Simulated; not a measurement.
# EuCo2P2 (I4/mmm): seeking the equilibrium cell, part 4 of 4

Aim: the volume at which the pressure of EuCo2P2 (I4/mmm) vanishes.

DFT r²SCAN, scalar-relativistic, plane waves, PAW. The steps go on from the part before.

**5. Next volume, run 4**

Input file input.yaml:

```yaml
crystal:
  lattice:
    - [-1.8916267656, 1.8916267656, 5.3853713672]
    - [1.8916267656, -1.8916267656, 5.3853713672]
    - [1.8916267656, 1.8916267656, -5.3853713672]
  atoms:
    - { symbol: Eu, position: [0.0, 0.0, 0.0], spin: 7.41 }
    - { symbol: Co, position: [0.75, 0.25, 0.5], spin: 0.73 }
    - { symbol: Co, position: [0.25, 0.75, 0.5], spin: 0.73 }
    - { symbol: P, position: [0.64672387, 0.64672387, 0.0] }
    - { symbol: P, position: [0.35327613, 0.35327613, 0.0] }
basis:
  ecutwfc: 500
  ecutrho_ratio: 4
kpoints:
  mp_grid: { grid: [14, 14, 14] }
hamiltonian:
  xc: r2scan
scf:
  occupations: { method: gaussian, width: 0.05 }
output:
  forces: true
  stress: true
  eigenvalues: true
  populations: true
magnetization:
  spin_polarized: true
relax:
  f_tol: 0.01
  max_steps: 40
  cell: { stress_tol: 0.1, fix: [volume] }
```

Started as:

```
dft run input.yaml --threads 4 --pin off --max-ram 10240MiB --backend cpu --events-out ev --progress --plain --runs-dir out
```

Output:

```text
Warning: where an SCF of this run starts from atoms to list the orders of its open shells, Eu (site 0, from 0) starts with 6.32 μB on its 4f shell and 0.68 μB on its 5d shell, in the place of the 7.41 μB that the deck gives it: its open shells can hold no more by Hund's first rule. To start from spheres of the given moment, type scf.initial_density.shell_occupations: []
Warning: RAYON_NUM_THREADS=4 ignored (pool sized by the plan → 4); use --threads N
basis.fft_grid_basis auto: the FFT boxes are laid along the combinations [[1, 0, 1], [0, 1, 1], [0, 0, 1]] of the cell's own vectors, 3.783, 3.783 and 6.013 Å long. The dense box has 30×30×45 points. Along the cell's own vectors, as sized, it would have 45×45×45, 2.25 times as many. Of the 16 symmetry operations that the crystal satisfies within crystal.symmetry.tolerance (time reversal apart; of a slab, those that keep its plane) the dense box along the cell's own vectors carries 16, and the one as laid loses 12 of those. basis.fft_grid_basis: typed keeps the cell's own vectors: state it where this run's energies or levels are differenced outside the engine with another run's, or held beside a run that keeps those vectors.
Eu: projections on atomic orbitals take those of the free atom [Kr 4d10] 4f7 5s2 5p6 5d0 6s2, of charge +0.00 (hamiltonian.pseudopotentials.projection_atoms); the dataset's partial waves leave at most 1.0e-3 of an orbital's norm unspanned inside its sphere
Engine: dft, x86_64-unknown-linux-gnu
Pseudopotentials: kind: paw
Pseudopotential: Eu, paw, valence charge 17, recommended cutoff 500 eV (meta_gga), Eu.paw
Pseudopotential: Co, paw, valence charge 17, recommended cutoff 500 eV (meta_gga), Co.paw
Pseudopotential: P, paw, valence charge 5, recommended cutoff 500 eV (meta_gga), P.paw
Functional definition: r2SCAN
  parameter k0 = 0.174
  parameter k1 = 0.065
  parameter a1 = 4.9479
  exchange = r2scan_x(k0 = k0, k1 = k1, a1 = a1)
  correlation = r2scan_c
Crystal: 5 atoms, lattice volume = 77.081 Å³
Basis set: ecut = 500 eV, 1935 PW (Γ), FFT grids on a1+a3, a2+a3, a3, exchange–correlation on 120×120×180 points (64 copies of the dense FFT grid, shifted against one another)
Bands: 42, of which v1, the nominal top of the filled ones, is band 31 counted from 1 (30 counted from 0)
Symmetry: 16 space group operations
Space group: I4/mmm (ITA 139), of the structure as read, at distance tolerance 4.3e-5 Å
Magnetic group: BNS 139.531 (UNI 1191), of the structure as read, at distance tolerance 4.3e-5 Å
k-points: 244 of 2744
Non-local potential: Eu, projectors of the file, l = 0: 3, l = 1: 2, l = 2: 2, l = 3: 3
Non-local potential: Co, projectors of the file, l = 0: 3, l = 1: 2, l = 2: 3, l = 3: 1
Non-local potential: P, projectors of the file, l = 0: 2, l = 1: 2, l = 2: 2
PAW form: soft (Blöchl's): semilocal exchange-correlation on the pseudo side does not see the compensation charge
PAW frozen core: Eu, regenerated for the run's functional (the file was generated under x = pbe(κ = 0.804, μ = 0.2195149727645171), c = pbe(β = 0.06672455060314922))
PAW frozen core: Co, regenerated for the run's functional (the file was generated under x = pbe(κ = 0.804, μ = 0.2195149727645171), c = pbe(β = 0.06672455060314922))
PAW frozen core: P, regenerated for the run's functional (the file was generated under x = pbe(κ = 0.804, μ = 0.2195149727645171), c = pbe(β = 0.06672455060314922))
PAW one-centre angular grid: Eu, 2702 points (default); XC on 160 Gauss nodes
PAW one-centre angular grid: Co, 590 points (default); XC on 160 Gauss nodes
PAW one-centre angular grid: P, 302 points (default); XC on 160 Gauss nodes
Initial density: superposition of atomic densities (chi_scale 0.1, normalization cell)
Starting moments: Σ|m| = 8.87 μB on 3 of 5 sites
Initial wavefunctions: pseudopotential atomic-orbital guess
Functional: x = r2scan, c = r2scan; τ floored in thin density (d = 2e-4 eV/Å³)
iter 1 solved again at ethr=2.46e-3 eV; its pass at ethr=3.10e-3 eV (dr2=1.50e0 eV) is discarded
SCF iter   1: F=—  HF=-20562.803781 eV  |F-HF|=—  |Δ(HF+E_count)|=         —  Δρ=4.54e-2 (↑3.42e-2 ↓4.54e-2)  dr2=2.39e0  dr2_τ=3.39e-2  dr2_m=3.79e-1  M=8.165 μB ∫|m|=8.341 μB  β_m=1.00  ethr=2.46e-3  ⟨swp⟩=2.8  Hψ=125509  notcnv=0
Mixer restart at iter 1: flushing history
preconditioner: auto → Kerker (q_TF=auto, 2.624 Å⁻¹)  [metal: Δε(μ)=0.002 eV  Ē_g=9.952 eV  σ=0.050 eV  W_gap=0.02  n_scr=32 (ndim 8)  ℏωp=27.7 eV  f_vac=0.000  D(μ)=5.28/eV (n_scr^D=62)]
spin=Collinear: Kerker preconditioning applied to the charge; magnetization (m = ρ↑ − ρ↓) channel mixes plain (no charge-response kernel on spin).
SCF iter   2: F=—  HF=-20562.067889 eV  |F-HF|=—  |Δ(HF+E_count)|=   7.36e-1  Δρ=2.52e-2 (↑2.52e-2 ↓1.92e-2)  dr2=2.12e0  dr2_τ=8.47e-3  dr2_m=1.79e-2  M=8.148 μB ∫|m|=8.387 μB  β_m=1.00  ethr=2.46e-3  ⟨swp⟩=3.2  Hψ=43458  notcnv=0  defer=1238  κ⁻¹=1.0e0(r=1)
SCF iter   3: F=—  HF=-20563.207542 eV  |F-HF|=—  |Δ(HF+E_count)|=    1.14e0  Δρ=1.99e-2 (↑1.99e-2 ↓1.73e-2)  dr2=1.85e0  dr2_τ=2.68e-3  dr2_m=4.75e-3  M=8.157 μB ∫|m|=8.399 μB  β_m=1.00  ethr=2.46e-3  ⟨swp⟩=2.0  Hψ=28622  notcnv=0  defer=1257  κ⁻¹=4.8e-3(r=2)
SCF iter   4: F=—  HF=-20565.530724 eV  |F-HF|=—  |Δ(HF+E_count)|=    2.32e0  Δρ=1.16e-2 (↑1.14e-2 ↓1.16e-2)  dr2=1.20e0  dr2_τ=1.91e-3  dr2_m=4.76e-4  M=8.190 μB ∫|m|=8.435 μB  β_m=1.00  ethr=2.46e-3  ⟨swp⟩=2.7  Hψ=32814  notcnv=0  defer=1254  κ⁻¹=2.6e-3(r=3)
SCF iter   5: F=—  HF=-20565.833030 eV  |F-HF|=—  |Δ(HF+E_count)|=   3.02e-1  Δρ=8.00e-3 (↑8.00e-3 ↓7.66e-3)  dr2=3.25e-1  dr2_τ=4.47e-3  dr2_m=7.10e-4  M=8.255 μB ∫|m|=8.510 μB  β_m=1.00  ethr=1.97e-3  ⟨swp⟩=3.2  Hψ=39096  notcnv=0  defer=1278  κ⁻¹=1.7e-3(r=4)
SCF iter   6: F=—  HF=-20565.893783 eV  |F-HF|=—  |Δ(HF+E_count)|=   6.08e-2  Δρ=7.33e-3 (↑7.33e-3 ↓7.08e-3)  dr2=9.17e-2  dr2_τ=9.15e-4  dr2_m=2.51e-4  M=8.266 μB ∫|m|=8.537 μB  β_m=1.00  ethr=5.32e-4  ⟨swp⟩=3.0  Hψ=37398  notcnv=0  defer=1302  κ⁻¹=7.2e-4(r=5)
SCF iter   7: F=—  HF=-20566.175232 eV  |F-HF|=—  |Δ(HF+E_count)|=         —  Δρ=7.64e-3 (↑7.64e-3 ↓4.73e-3)  dr2=8.97e-2  dr2_τ=2.47e-4  dr2_m=1.77e-3  M=8.231 μB ∫|m|=8.513 μB  β_m=1.00  ethr=1.50e-4  ⟨swp⟩=2.7  Hψ=37144  notcnv=0  defer=1302
Mixer restart at iter 7: flushing history
SCF iter   8: F=—  HF=-20566.198791 eV  |F-HF|=—  |Δ(HF+E_count)|=   2.36e-2  Δρ=4.37e-3 (↑4.37e-3 ↓3.79e-3)  dr2=4.81e-2  dr2_τ=5.77e-4  dr2_m=7.77e-5  M=8.230 μB ∫|m|=8.513 μB  β_m=1.00  ethr=1.47e-4  ⟨swp⟩=2.1  Hψ=27652  notcnv=0  defer=1298  κ⁻¹=1.0e0(r=1)
SCF iter   9: F=—  HF=-20566.218336 eV  |F-HF|=—  |Δ(HF+E_count)|=   1.95e-2  Δρ=1.89e-3 (↑1.89e-3 ↓1.51e-3)  dr2=1.44e-2  dr2_τ=5.79e-5  dr2_m=5.38e-5  M=8.231 μB ∫|m|=8.514 μB  β_m=1.00  ethr=7.88e-5  ⟨swp⟩=2.7  Hψ=36042  notcnv=0  defer=1299  κ⁻¹=5.0e-2(r=2)
SCF iter  10: F=—  HF=-20566.219620 eV  |F-HF|=—  |Δ(HF+E_count)|=   1.28e-3  Δρ=1.47e-3 (↑1.47e-3 ↓1.41e-3)  dr2=6.87e-3  dr2_τ=8.02e-5  dr2_m=5.77e-6  M=8.230 μB ∫|m|=8.512 μB  β_m=1.00  ethr=2.36e-5  ⟨swp⟩=2.2  Hψ=37405  notcnv=0  defer=1387  κ⁻¹=1.7e-2(r=3)
SCF iter  11: F=—  HF=-20566.223209 eV  |F-HF|=—  |Δ(HF+E_count)|=   3.59e-3  Δρ=6.56e-4 (↑5.36e-4 ↓6.56e-4)  dr2=1.34e-3  dr2_τ=8.09e-6  dr2_m=4.06e-5  M=8.226 μB ∫|m|=8.503 μB  β_m=1.00  ethr=1.13e-5  ⟨swp⟩=2.2  Hψ=39808  notcnv=0  defer=1389  κ⁻¹=2.0e-3(r=4)
SCF iter  12: F=—  HF=-20566.222986 eV  |F-HF|=—  |Δ(HF+E_count)|=   2.23e-4  Δρ=4.68e-4 (↑4.68e-4 ↓4.41e-4)  dr2=6.00e-4  dr2_τ=6.18e-6  dr2_m=1.19e-6  M=8.224 μB ∫|m|=8.500 μB  β_m=1.00  ethr=2.19e-6  ⟨swp⟩=2.3  Hψ=32992  notcnv=0  defer=1389  κ⁻¹=1.3e-3(r=5)
SCF iter  13: F=—  HF=-20566.223489 eV  |F-HF|=—  |Δ(HF+E_count)|=   5.03e-4  Δρ=1.94e-4 (↑1.78e-4 ↓1.94e-4)  dr2=9.53e-5  dr2_τ=1.64e-6  dr2_m=9.68e-7  M=8.223 μB ∫|m|=8.499 μB  β_m=1.00  ethr=9.84e-7  ⟨swp⟩=2.1  Hψ=34509  notcnv=0  defer=1389  κ⁻¹=6.3e-4(r=6)
SCF iter  14: F=—  HF=-20566.223459 eV  |F-HF|=—  |Δ(HF+E_count)|=   2.97e-5  Δρ=1.33e-4 (↑1.33e-4 ↓1.15e-4)  dr2=3.29e-5  dr2_τ=3.62e-7  dr2_m=4.37e-7  M=8.223 μB ∫|m|=8.498 μB  β_m=1.00  ethr=1.56e-7  ⟨swp⟩=2.0  Hψ=35710  notcnv=0  defer=1389  κ⁻¹=1.6e-4(r=7)
SCF iter  15: F=—  HF=-20566.223532 eV  |F-HF|=—  |Δ(HF+E_count)|=   7.30e-5  Δρ=8.05e-5 (↑8.05e-5 ↓6.47e-5)  dr2=1.54e-5  dr2_τ=8.23e-8  dr2_m=1.10e-7  M=8.223 μB ∫|m|=8.498 μB  β_m=1.00  ethr=5.39e-8  ⟨swp⟩=2.0  Hψ=31927  notcnv=0  defer=1388  κ⁻¹=1.9e-5(r=8)
SCF iter  16: F=—  HF=-20566.223535 eV  |F-HF|=—  |Δ(HF+E_count)|=   2.36e-6  Δρ=1.26e-4 (↑1.26e-4 ↓1.06e-4)  dr2=2.55e-5  dr2_τ=1.87e-7  dr2_m=1.27e-7  M=8.222 μB ∫|m|=8.497 μB  β_m=1.00  ethr=2.52e-8  ⟨swp⟩=2.0  Hψ=34337  notcnv=0  defer=1387  κ⁻¹=4.8e-6(r=8)
SCF iter  17: F=—  HF=-20566.223538 eV  |F-HF|=—  |Δ(HF+E_count)|=   2.89e-6  Δρ=6.56e-5 (↑6.56e-5 ↓5.59e-5)  dr2=5.94e-6  dr2_τ=1.19e-7  dr2_m=2.20e-8  M=8.222 μB ∫|m|=8.497 μB  β_m=1.00  ethr=2.52e-8  ⟨swp⟩=2.3  Hψ=27090  notcnv=0  defer=1387  κ⁻¹=1.0e-5(r=8)
SCF iter  18: F=—  HF=-20567.388425 eV  |F-HF|=—  |Δ(HF+E_count)|=         —  Δρ=9.03e-2 (↑9.03e-2 ↓8.82e-2)  dr2=5.33e-3  dr2_τ=5.45e-2  dr2_m=5.63e0  M=6.086 μB ∫|m|=7.830 μB  β_m=1.00  ethr=9.74e-9  ⟨swp⟩=2.2  Hψ=32592  notcnv=0  defer=1387
Mixer restart at iter 18: flushing history
SCF iter  19: F=—  HF=-20566.167712 eV  |F-HF|=—  |Δ(HF+E_count)|=    1.22e0  Δρ=1.82e-2 (↑1.26e-2 ↓1.82e-2)  dr2=1.36e-2  dr2_τ=1.23e-3  dr2_m=1.67e-1  M=5.908 μB ∫|m|=8.047 μB  β_m=1.00  ethr=8.20e-5  ⟨swp⟩=3.8  Hψ=52047  notcnv=0  defer=1390
SCF iter  20: F=—  HF=-20566.173826 eV  |F-HF|=—  |Δ(HF+E_count)|=         —  Δρ=5.03e-3 (↑4.61e-3 ↓5.03e-3)  dr2=3.56e-4  dr2_τ=3.18e-4  dr2_m=1.62e-2  M=5.841 μB ∫|m|=8.167 μB  β_m=1.00  ethr=2.22e-5  ⟨swp⟩=2.1  Hψ=43138  notcnv=0  defer=1804
Mixer restart at iter 20: flushing history
SCF iter  21: F=—  HF=-20566.177209 eV  |F-HF|=—  |Δ(HF+E_count)|=   3.38e-3  Δρ=2.65e-3 (↑2.57e-3 ↓2.65e-3)  dr2=3.02e-4  dr2_τ=4.11e-5  dr2_m=4.67e-3  M=5.798 μB ∫|m|=8.234 μB  β_m=1.00  ethr=5.83e-7  ⟨swp⟩=3.0  Hψ=39171  notcnv=0  defer=1804  κ⁻¹=1.0e0(r=1)
SCF iter  22: F=—  HF=-20566.186147 eV  |F-HF|=—  |Δ(HF+E_count)|=   8.94e-3  Δρ=9.51e-4 (↑9.51e-4 ↓7.81e-4)  dr2=2.53e-4  dr2_τ=3.30e-6  dr2_m=4.56e-4  M=5.737 μB ∫|m|=8.326 μB  β_m=1.00  ethr=4.95e-7  ⟨swp⟩=3.0  Hψ=42672  notcnv=0  defer=1805  κ⁻¹=5.3e-3(r=2)
SCF iter  23: F=—  HF=-20566.193864 eV  |F-HF|=—  |Δ(HF+E_count)|=   7.72e-3  Δρ=3.15e-4 (↑3.15e-4 ↓2.03e-4)  dr2=1.27e-4  dr2_τ=6.63e-7  dr2_m=2.33e-5  M=5.687 μB ∫|m|=8.404 μB  β_m=1.00  ethr=4.15e-7  ⟨swp⟩=3.0  Hψ=42458  notcnv=0  defer=1805  κ⁻¹=1.8e-3(r=3)
SCF iter  24: F=—  HF=-20566.194783 eV  |F-HF|=—  |Δ(HF+E_count)|=   9.19e-4  Δρ=2.13e-4 (↑1.67e-4 ↓2.13e-4)  dr2=4.00e-5  dr2_τ=5.13e-7  dr2_m=1.31e-5  M=5.659 μB ∫|m|=8.453 μB  β_m=1.00  ethr=2.08e-7  ⟨swp⟩=3.0  Hψ=40897  notcnv=0  defer=1805  κ⁻¹=6.3e-4(r=4)
SCF iter  25: F=—  HF=-20566.194974 eV  |F-HF|=—  |Δ(HF+E_count)|=         —  Δρ=1.77e-4 (↑1.46e-4 ↓1.77e-4)  dr2=8.43e-6  dr2_τ=2.77e-7  dr2_m=1.64e-5  M=5.670 μB ∫|m|=8.435 μB  ethr=6.56e-8  ⟨swp⟩=2.9  Hψ=37156  notcnv=0  defer=1804
Mixer restart at iter 25: flushing history
SCF iter  26: F=—  HF=-20566.223540 eV  |F-HF|=—  |Δ(HF+E_count)|=         —  Δρ=3.00e-5 (↑3.00e-5 ↓2.71e-5)  dr2=1.87e-6  dr2_τ=7.92e-9  dr2_m=1.58e-8  M=8.222 μB ∫|m|=8.497 μB  β_m=1.00  ethr=9.74e-9  ⟨swp⟩=3.9  Hψ=40804  notcnv=0  defer=1360
SCF iter  27: F=—  HF=-20566.223540 eV  |F-HF|=—  |Δ(HF+E_count)|=   5.05e-7  Δρ=2.00e-5 (↑2.00e-5 ↓1.98e-5)  dr2=1.18e-6  dr2_τ=1.65e-8  dr2_m=2.12e-9  M=8.222 μB ∫|m|=8.497 μB  β_m=1.00  ethr=3.07e-9  ⟨swp⟩=1.0  Hψ=24401  notcnv=0  defer=1360  κ⁻¹=1.0e0(r=1)
SCF iter  28: F=—  HF=-20566.223541 eV  |F-HF|=—  |Δ(HF+E_count)|=   2.70e-7  Δρ=1.01e-5 (↑1.01e-5 ↓8.89e-6)  dr2=5.99e-7  dr2_τ=6.36e-10  dr2_m=1.04e-8  M=8.222 μB ∫|m|=8.497 μB  β_m=1.00  ethr=1.93e-9  ⟨swp⟩=2.2  Hψ=31660  notcnv=0  defer=1360  κ⁻¹=1.9e-1(r=2)
SCF iter  29: F=—  HF=-20566.223540 eV  |F-HF|=—  |Δ(HF+E_count)|=   2.45e-7  Δρ=8.68e-6 (↑8.68e-6 ↓7.98e-6)  dr2=2.25e-7  dr2_τ=2.46e-9  dr2_m=3.05e-9  M=8.222 μB ∫|m|=8.497 μB  β_m=1.00  ethr=9.83e-10  ⟨swp⟩=2.4  Hψ=29618  notcnv=0  defer=1360  κ⁻¹=3.7e-2(r=3)
SCF iter  30: F=—  HF=-20566.223540 eV  |F-HF|=—  |Δ(HF+E_count)|=   1.67e-7  Δρ=4.21e-6 (↑4.21e-6 ↓2.93e-6)  dr2=6.86e-8  dr2_τ=3.32e-10  dr2_m=2.30e-9  M=8.222 μB ∫|m|=8.497 μB  β_m=1.00  ethr=3.70e-10  ⟨swp⟩=2.0  Hψ=35273  notcnv=0  defer=1360  κ⁻¹=6.7e-3(r=4)
SCF iter  31: F=-20566.223540 eV  HF=-20566.223540 eV  |F-HF|=3.12e-8  |Δ(HF+E_count)|=   7.48e-9  Δρ=5.26e-6 (↑5.26e-6 ↓2.65e-6)  dr2=4.18e-8  dr2_τ=9.00e-11  dr2_m=2.34e-9  M=8.222 μB ∫|m|=8.497 μB  ethr=1.12e-10  ⟨swp⟩=9.6  Hψ=100551  notcnv=0
SCF 1 converged in 31 iterations: F = -20566.223540 eV  dr2 = 4.18e-8
relax step   1: F+E_penalty+E_count = -20566.22354044 eV  Δ(F+E_penalty+E_count) = +0.000e0 eV  max|allowed force component| = 3.052e-2 eV/Å  Δτ_max = 0.0000 Å  P = -0.106 GPa  Ω = 77.081 Å³  fix = [volume]  reactions: volume -0.106 GPa  (31 SCF iters, dr2 threshold 1.00e-7 eV, accepted)
[... 20 lines left out ...]
relax step   2: F+E_penalty+E_count = -20566.22359586 eV  Δ(F+E_penalty+E_count) = -5.542e-5 eV  max|allowed force component| = 1.250e-2 eV/Å  Δτ_max = 0.0013 Å  P = -0.046 GPa  Ω = 77.081 Å³  energy of the carried Pulay correction = -7.348e-18 eV  fix = [volume]  reactions: volume -0.046 GPa  (13 SCF iters, dr2 threshold 5.82e-8 eV, accepted)
[... 18 lines left out ...]
relax step   3: F+E_penalty+E_count = -20566.22361154 eV  Δ(F+E_penalty+E_count) = -1.568e-5 eV  max|allowed force component| = 5.362e-4 eV/Å  Δτ_max = 0.0010 Å  P = +0.005 GPa  Ω = 77.081 Å³  energy of the carried Pulay correction = +8.818e-17 eV  fix = [volume]  reactions: volume +0.005 GPa  (13 SCF iters, dr2 threshold 9.77e-9 eV, accepted)
[... 32 lines left out ...]
relax step   4: F+E_penalty+E_count = -20566.22361474 eV  Δ(F+E_penalty+E_count) = -3.201e-6 eV  max|allowed force component| = 5.400e-4 eV/Å  Δτ_max = 0.0000 Å  P = +0.005 GPa  Ω = 77.081 Å³  fix = [volume]  reactions: volume +0.005 GPa  stress off target by 1.72e-2 GPa on what of the cell is left free  SCF on the basis re-selected at this cell (its energy is not comparable with the rows above)  (24 SCF iters)
basis re-selected at this cell: Δ(F+E_penalty+E_count) = -3.201e-6 eV, ΔP = -0.000 GPa vs the last step (what re-selecting the basis moved, of the pressure what is left beyond the Pulay correction that the steps carried, after the strain that the cell walked since its last selection, with what the two solves' SCF thresholds leave and, on support functions, any second-order correction that the steps lacked; it is no measure of the basis error at this ecutwfc). This SCF's stress stands 1.72e-2 GPa from its target on what of the cell is left free (relax.cell.stress_tol is 1.00e-1 GPa) and its largest allowed force component is 5.40e-4 eV/Å (relax.f_tol is 1.00e-2 eV/Å): within both
SCF converged after 24 iterations
Stability not checked: this state was not tested for a lower state beside it, because the mixer in use, unlike msr1, does not test its closes by its own steps (another_mixer; see scf.mixing.algorithm and scf.lower_state_search)
Magnetization: 8.2217 μB (34.6109 up, 26.3891 down)
Absolute magnetization: 8.4967 μB (∫|ρ↑−ρ↓|, with the PAW one-centre terms)
Spin contamination: 0.0859 ħ² per cell (⟨S²⟩ above its minimum at these occupations)
Per-site moments (μB) at R_I (Å): [(6.736299275410363, 1.2820784130285714), (0.666889601952677, 0.9047080902871718), (0.6668896019526772, 0.9047080902871718), (-0.015361141194424449, 0.904708090287172), (-0.015361141194424307, 0.9047080902871718)]
Free energy (F): -20566.223615 eV
Harris-Foulkes:  -20566.223615 eV  (|F-HF|=1.71e-10)
Internal energy: -20566.219623 eV  (E = F + TS)
E sigma→0 (E₀):  -20566.221619 eV
Entropy (-TS):   -0.003992 eV (-0.798 meV/atom)
Fermi energy:    14.543309 eV
--- Per-component energies (eV) ---
  E_band       = -562.225910
  E_kinetic    = 1419.485114
  E_local      = -9801.358214  (includes V_loc(G=0)·N_el)
  E_nonlocal   = 1446.851070
  E_hartree    = 4202.402929
  E_xc         = -610.607076
  E_vxc        = -826.839978  (∫ρ·V_xc dr)
  E_paw        = -10606.803186  (= ΣΔE_a)
  E_vpaw       = -1254.251706  (= ΣTr[D̂ρ^β])
  E_aug_tail   = 0.000073  (compensation charges beyond the density's cutoff)
  E_vtau       = 49.081168  (kinetic-family band-sum trace: ∫τ·v_τ [+ j·A + Jᵃ·Aᵃ] dr)
  E_ewald      = -6615.698980
  E_core_change = -0.491353  (= ΣΔE_core)
  E_smearing   = -0.003992  (= −TS)
  E_closure    = 0.000000  (closes the sum)
  Σ components = -20566.223615   (vs F -20566.223615, Δ=0.00e0)
--- Forces (eV/Å), atoms counted from 1 ---
  atom   1  Eu     0.00000000     0.00000000    -0.00000000
  atom   2  Co     0.00000000     0.00000000     0.00000000
  atom   3  Co     0.00000000     0.00000000     0.00000000
  atom   4  P      0.00000000    -0.00000000    -0.00053999
  atom   5  P     -0.00000000    -0.00000000     0.00053999
  max |Σ_I F_I| component: 2.08e-17 eV/Å
--- Stress (GPa, compression-positive) ---
       -0.003414      -0.000000       0.000000
       -0.000000      -0.003414       0.000000
        0.000000       0.000000       0.022395
  P = ⅓ Tr σ = 0.0052 GPa (0.052 kbar)
--- Band table (eV; the first three rows and the last of 488) ---
  k-point 0 ↑: bands = ["-84.5082", "-84.4939", "-46.5336", "-46.5336", "-46.4547", "-46.4547", "-46.1065", "-46.0890", "-28.1142", "-6.3009", "-6.1651", "-6.1651", "0.8341", "3.5565", "7.8595", "9.9301", "9.9301", "9.9607", "10.4090", "10.6454", "10.6454", "12.4267", "12.7222", "13.1321", "13.3713", "13.3997", "13.3997", "13.8726", "13.8726", "13.9976", "14.0667", "14.0992", "14.0992", "14.1761", "14.3397", "16.7342", "16.7342", "18.4831", "18.5068", "18.9794", "19.0700", "19.5043"]
[... 3 lines left out ...]
--- Relaxed structure (3 steps of the walk, 3 accepted, 1 SCFs on fresh bases) ---
  F+E_penalty+E_count = -20566.22361474 eV   max|allowed force component| = 5.400e-4 eV/Å   (the final SCF, on the basis selected at the relaxed cell)
  cell:  # Å, volume = 77.0809 Å³
    - [-1.8912644904232385, 1.8912644904232385, 5.387434720296677]
    - [1.8912644904232385, -1.8912644904232385, 5.387434720296677]
    - [1.8912644904232385, 1.8912644904232385, -5.387434720296677]
  atoms:
    - { symbol: Eu, position: [-8.052942674214955e-21, -8.052942674214952e-21, -1.1811947804271457e-35] }
    - { symbol: Co, position: [0.7500000000000001, 0.24999999999999997, 0.5000000000000001] }
    - { symbol: Co, position: [0.24999999999999997, 0.7500000000000001, 0.5000000000000001] }
    - { symbol: P, position: [0.6469288431941466, 0.6469288431941466, -6.900638928010852e-36] }
    - { symbol: P, position: [0.3530711568058535, 0.3530711568058535, -1.6895584019191727e-37] }
--- Löwdin populations: 5 sites ---
  site symbol       q [e]    m [muB]
     0     Eu     17.1400     6.9864
     1     Co     16.5466     0.6501
     2     Co     16.5466     0.6501
     3      P      5.0978    -0.0079
     4      P      5.0978    -0.0079
  spilling = 0.009364 (of n_electrons = 61.000000)
```

Run time: 3.1 min. Hardware: 4 threads of Intel Xeon 6975P-C (Granite Rapids), shared host; peak memory 2.3 GiB.

The steps of the relaxation:

| step | energy from step 1 (meV/atom) | largest force component (eV/Å) | pressure (GPa) | volume (Å³/atom) |
| --- | --- | --- | --- | --- |
| 1 | 0.0 | 0.031 | -0.11 | 15.416 |
| 2 | 0.0 | 0.013 | -0.05 | 15.416 |
| 3 | 0.0 | 0.001 | 0.01 | 15.416 |
| 4 | 0.0 | 0.001 | 0.01 | 15.416 |

Step 1 is the start. Step 4 repeats the geometry before it on a plane-wave basis chosen anew for the final cell, which leaves the energy as it was.

This gives: volume 15.416 Å³/atom, pressure 0.01 GPa, a metal on this mesh, moments in the atoms' spheres Eu 6.74; Co 0.67 μB.

**6. The runs together**

| run | functional | volume (Å³/atom) | pressure (GPa) | energy from the first of its functional (meV/atom) | k mesh |
| --- | --- | --- | --- | --- | --- |
| 1 | PBE | 15.437 | 0.08 | 0.0 | 8×8×8 |
| 2 | r2SCAN | 15.437 | -0.13 | 0.0 | 14×14×14 |
| 3 | r2SCAN | 15.376 | 0.24 | 0.0 | 14×14×14 |
| 4 | r2SCAN | 15.416 | 0.01 | 0.0 | 14×14×14 |

The functional changes along the chain: a cheaper one finds the volume first.

**7. Results**

This closing draws on all 4 parts. Changes of volume or cell count from the first structure of part 1.

| quantity | value |
| --- | --- |
| volume | 15.416 Å³/atom |
| pressure | 0.01 GPa |
| conventional cell | a = 3.783 Å, b = 3.783 Å, c = 10.775 Å, α = 90.00°, β = 90.00°, γ = 90.00° |
| gap on the mesh | none (metal) |
| moments in the spheres | Eu 6.74; Co 0.67 μB |

**Reading.** The volume went from 15.54 to 15.42 Å³/atom (-0.8 %), where 0.01 GPa is left. Only the order of the starting moments is followed; others weren't tried in this session. No U acts on the 4f shell, so its levels can lie too near the Fermi level. Spin–orbit coupling is left out, though the cell holds Eu; it splits the 4f levels.
